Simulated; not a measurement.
# Zn16S15Cl: the cost of one run

Computed with an electronic-structure code (DFT PBE, scalar-relativistic, plane waves, PAW, unless a step's input says otherwise).

2 further runs of the same task are left out: 2 set aside as unsound or not needed.

### Step 1. The structure to begin with

Symmetry: F-43m, No. 216, cubic system. Conventional cell: a = 5.442 Å, b = 5.442 Å, c = 5.442 Å, α = 90.00°, β = 90.00°, γ = 90.00°. Zn (site symmetry -43m) has 4 S at 2.36 Å as nearest neighbours. Around S (site symmetry -43m) lie 4 Zn at 2.36 Å.

Structure file:

```xyz
2
Lattice="0.0000 2.7212 2.7212 2.7212 0.0000 2.7212 2.7212 2.7212 0.0000" Properties=species:S:1:pos:R:3 pbc="T T T"
Zn    0.0000    0.0000    0.0000
S     1.3606    1.3606    1.3606
```

It goes back to an entry of the Materials Project.

This cell was relaxed beforehand with the same method: volume 20.15 Å³/atom, gap on the mesh 2.02 eV.

The host's static dielectric tensor, from an earlier linear-response run, has a mean of 9.37.

The perfect supercell (rows 1 1 1; 1 1 -3; -3 1 1 in vectors of this cell) comes from an earlier run at this level (32 atoms, E(σ→0) -67563.7630 eV, gap 3.59 eV on its own mesh).

### Step 2. Making the defect

The atom at (0.250, 0.250, 0.750) of the supercell is replaced. A small random displacement (spread 0.05 Å) lets the symmetry of the site break. Its neighbours are 4 Zn at 2.36 Å.

### Step 3. Charge state 0

The input, input.yaml:

```yaml
crystal:
  lattice:
    - [5.4423087469, 5.4423087469, 5.4423087469]
    - [-5.4423087469, -5.4423087469, 5.4423087469]
    - [5.4423087469, -5.4423087469, -5.4423087469]
  atoms:
    - { symbol: Zn, position: [0.2567499212, 0.2532886375, 0.493214228], spin: 0.2 }
    - { symbol: Zn, position: [0.5, 0.0, 0.5] }
    - { symbol: Zn, position: [0.25, 0.5, 0.25] }
    - { symbol: Zn, position: [0.5, 0.25, 0.25] }
    - { symbol: Zn, position: [0.75, 0.0, 0.25] }
    - { symbol: Zn, position: [0.75, 0.75, 0.5] }
    - { symbol: Zn, position: [0.0, 0.5, 0.5] }
    - { symbol: Zn, position: [0.258198033, 0.0029348766, 0.751849354], spin: 0.2 }
    - { symbol: Zn, position: [0.25, 0.75, 0.0] }
    - { symbol: Zn, position: [0.5005396122, 0.4998543522, 0.0014796151], spin: 0.2 }
    - { symbol: Zn, position: [0.75, 0.25, 0.0] }
    - { symbol: Zn, position: [0.0, 0.0, 0.0] }
    - { symbol: Zn, position: [0.0, 0.75, 0.25] }
    - { symbol: Zn, position: [0.5, 0.75, 0.75] }
    - { symbol: Zn, position: [0.75, 0.5, 0.75] }
    - { symbol: Zn, position: [-0.0104286993, 0.2429691788, 0.7357824225], spin: 0.2 }
    - { symbol: Cl, position: [0.2528770564, 0.2516450586, 0.7498932356], spin: 0.2 }
    - { symbol: S, position: [0.5, 0.0, 0.75] }
    - { symbol: S, position: [0.25, 0.5, 0.5] }
    - { symbol: S, position: [0.5, 0.25, 0.5] }
    - { symbol: S, position: [0.75, 0.0, 0.5] }
    - { symbol: S, position: [0.75, 0.75, 0.75] }
    - { symbol: S, position: [0.0, 0.5, 0.75] }
    - { symbol: S, position: [0.25, 0.0, 0.0] }
    - { symbol: S, position: [0.25, 0.75, 0.25] }
    - { symbol: S, position: [0.5, 0.5, 0.25] }
    - { symbol: S, position: [0.75, 0.25, 0.25] }
    - { symbol: S, position: [0.0, 0.0, 0.25] }
    - { symbol: S, position: [0.0, 0.75, 0.5] }
    - { symbol: S, position: [0.5, 0.75, 0.0] }
    - { symbol: S, position: [0.75, 0.5, 0.0] }
    - { symbol: S, position: [0.0, 0.25, 0.0] }
  host:
    lattice:
      - [0.0, 2.7211543734, 2.7211543734]
      - [2.7211543734, 0.0, 2.7211543734]
      - [2.7211543734, 2.7211543734, 0.0]
    atoms:
      - { symbol: Zn, position: [0.0, 0.0, 0.0] }
      - { symbol: S, position: [0.25, 0.25, 0.25] }
basis:
  ecutwfc: 420
  xc_grid: 2
kpoints:
  mp_grid: { grid: [2, 2, 2], shift: [0.5, 0.5, 0.5] }
hamiltonian:
  xc: pbe
scf:
  occupations: { method: gaussian, width: 0.01 }
output:
  forces: true
  stress: false
  eigenvalues: true
  populations: true
  charged_corrections:
    defect_position: [0.25, 0.25, 0.75]
    epsilon: [[9.3732, 0.0, 0.0], [0.0, 9.3732, 0.0], [0.0, 0.0, 9.3732]]
  write_density: true
  write_potential: true
  elf: true
  volumetric_format: npy
magnetization:
  spin_polarized: true
relax:
  adjacent_minimum: "off"
  f_tol: 0.025
  max_steps: 45
```

Launch:

```bash
$ dft run input.yaml --threads 4 --pin off --max-ram 10240MiB --backend cpu --events-out ev --progress --plain --runs-dir out
```

**Question.** How long does this run take on 4 threads of Arm Neoverse V2, shared host, and how much memory does it need?

About 7.5 min, with a peak of 3.6 GiB.
